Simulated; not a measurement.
Crystal: Cd2TeS.

```xyz
4
Lattice="4.4422 0.0000 0.0000 -2.2211 3.8471 0.0000 0.0000 0.0000 7.2696" Properties=species:S:1:pos:R:3 pbc="T T T"
Te    0.0000    0.0000    4.5801
Cd    0.0000    0.0000    0.1763
Cd    2.2211    1.2824    3.4425
S     2.2211    1.2824    0.8736
```

The cell comes from a database or a generator and needn't be the stable form of this composition.

Base run:

* Program: an electronic-structure code
* Functional: PBEsol
* Potentials or basis: all-electron LAPW, scalar-relativistic
* Cutoff: 234 eV
* Density cutoff: 935 eV
* Basis error allowed: 0.002 eV/atom
* k mesh: 7 × 7 × 4
* Occupations: fermi-dirac, width 0.05 eV
* Spin: no spin polarisation

Its results: pressure -2.6 GPa; largest force 0.080 eV/Å.

The run is repeated on the same cell with these changes: functional from PBEsol to LDA. What comes out?

Pressure -4.2 GPa; largest force 0.126 eV/Å.

LDA binds more tightly than PBEsol, so the same cell stands under less pressure.

Not every run made on this cell is shown here.

Wall times with 4 atoms in the input: LDA band structure, 45 s; PBEsol band structure, 48 s. They ran on 2 threads of Arm Neoverse V1. Each time covers all that its run computed. The hosts were shared, and the program was a development build.
